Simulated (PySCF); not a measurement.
# isobutyl acetate (C₆H₁₂O₂): geometry, NMR shifts and electronic excitations

What NMR shifts and electronic excitations should isobutyl acetate (C₆H₁₂O₂) (`CC(=O)OCC(C)C`) show?

The runs use PySCF 2.14.0, with density-fitted response routines of our own; the level of theory stands in each step. All values are computed, except where a source is named. Atoms are numbered from 0 throughout.

### 1 The starting structure

20 atoms, charge 0, multiplicity 1; geometry from: GFN2-xTB.

Bonds of the start (Å): C0–C1 1.51, C1–O2 1.20, C1–O3 1.34, O3–C4 1.43, C4–C5 1.53, C5–C6 1.53, C5–C7 1.53, C0–H8 1.09, C0–H9 1.09, C0–H10 1.09, C4–H11 1.10, C4–H12 1.09, C5–H13 1.10, C6–H14 1.09, C6–H15 1.09, C6–H16 1.09, C7–H17 1.09, C7–H18 1.09, C7–H19 1.09.

### 2 Geometry optimisation at PBE0-D3(BJ)/def2-SVP

What the job is given:

```
{"job": {"xc": "PBE0", "basis": "def2-SVP", "d3": "d3bj", "grid": 1, "kind": "geom"}, "charge": 0, "multiplicity": 1}
C      3.272190    -0.099112     0.141031
C      1.908756    -0.713304    -0.046635
O      1.547379    -1.756185     0.430113
O      1.146635     0.059858    -0.826947
C     -0.189713    -0.376499    -1.068785
C     -1.131980     0.007166     0.076820
C     -1.195655     1.524570     0.227790
C     -2.517781    -0.576899    -0.178530
H      3.171168     0.834197     0.690092
H      3.907147    -0.783677     0.694339
H      3.710004     0.123210    -0.828374
H     -0.188914    -1.463285    -1.203008
H     -0.489372     0.114128    -1.997362
H     -0.728130    -0.427704     0.997062
H     -0.197759     1.936585     0.357829
H     -1.797585     1.794812     1.091999
H     -1.639678     1.973679    -0.658407
H     -2.930060    -0.187187    -1.107048
H     -2.471547    -1.660872    -0.247983
H     -3.190255    -0.312805     0.633575
```

**Question.** This job is followed by: GIAO PBE0/pcSseg-1 NMR shielding, non-relativistic, gas phase; TDDFT CAM-B3LYP/def2-SVPD, vertical, gas phase, core orbitals frozen in the response; GIAO B97-2/pcSseg-1 NMR shielding, non-relativistic, gas phase. What will the session give for the following? point group; rotational constants (main isotopes); ¹³C shifts against TMS (PBE0/pcSseg-1, means over atoms taken as alike); ¹H shifts against TMS (PBE0/pcSseg-1, means over atoms taken as alike); ¹⁷O shifts against H2O (PBE0/pcSseg-1); lowest singlet (CAM-B3LYP/def2-SVPD); brightest single state of those computed; lowest triplet; vertical ionisation energy (ΔSCF); range of the shift of O2.

**Answer**, as computed:

| quantity | value |
| --- | --- |
| point group | C1 |
| rotational constants (main isotopes) | 3.99, 1.13, 1.01 GHz |
| ¹³C shifts against TMS (PBE0/pcSseg-1, means over atoms taken as alike) | 173.9, 70.8, 28.8, 22.1, 20.0 ppm |
| ¹H shifts against TMS (PBE0/pcSseg-1, means over atoms taken as alike) | 3.69, 1.99, 1.74, 0.86 ppm |
| ¹⁷O shifts against H2O (PBE0/pcSseg-1) | 448.1, 210.0 ppm |
| lowest singlet (CAM-B3LYP/def2-SVPD) | 5.96 eV (208 nm), f = 0.001 |
| brightest single state of those computed | state 3, 8.04 eV, f = 0.142 |
| lowest triplet | 5.44 eV |
| vertical ionisation energy (ΔSCF) | 10.36 eV |
| range of the shift of O2 | 435.2 to 448.1 ppm |

In words: Relaxing lowered the energy by 0.042 eV in 4 steps; the close pair that moved most is C7–H17, from 1.088 to 1.103 Å. The most deshielded carbon is C1 (ester carbonyl carbon), at 173.9 ppm: it is a carbonyl in resonance with an O or N lone pair, the region of acids, esters and amides. H11, H12 (mean) (hydrogen on an sp3 CH2 bonded to O) lies farthest downfield among hydrogen, at 3.69 ppm; its carbon carries O, an electronegative neighbour. At PBE0/pcSseg-1: The widest tensor belongs to O2: span 704 ppm, with a paramagnetic part of -518 ppm. The lowest singlet, at 5.96 eV, is HOMO→LUMO+1 0.77 and is weak; of the 10 states computed, the strongest absorption comes from state 3 at 8.04 eV. The lowest triplet lies 0.52 eV below the lowest singlet (triplets in Tamm-Dancoff, singlets in full TDDFT). The orbital energy would give 9.52 eV for ionisation, ΔSCF gives 10.36 eV. The dipole moment, 1.83 D, compares with 1.87 D measured (one conformer here). In ppm, O2 moves most: its shift spreads over 12.9 ppm, from 435.2 (B97-2/pcSseg-1) to 448.1 (PBE0/pcSseg-1).

**Sources of the measured values.**

From Muller, Mokrushina, Arlt, J. Chem. Eng. Data 57 (2012) 1231, supporting information: dipole moment (phase not stated) 1.871 D.

Wall times with 20 atoms in the input: B97-2/pcSseg-1 NMR shielding, 28 s; PBE0/pcSseg-1 NMR shielding, 30 s; PBE0-D3(BJ)/def2-SVP geometry optimisation, 59 s; TDDFT CAM-B3LYP/def2-SVPD, 5.2 min. They ran on one thread (processor not recorded). This isn't a like-for-like benchmark.
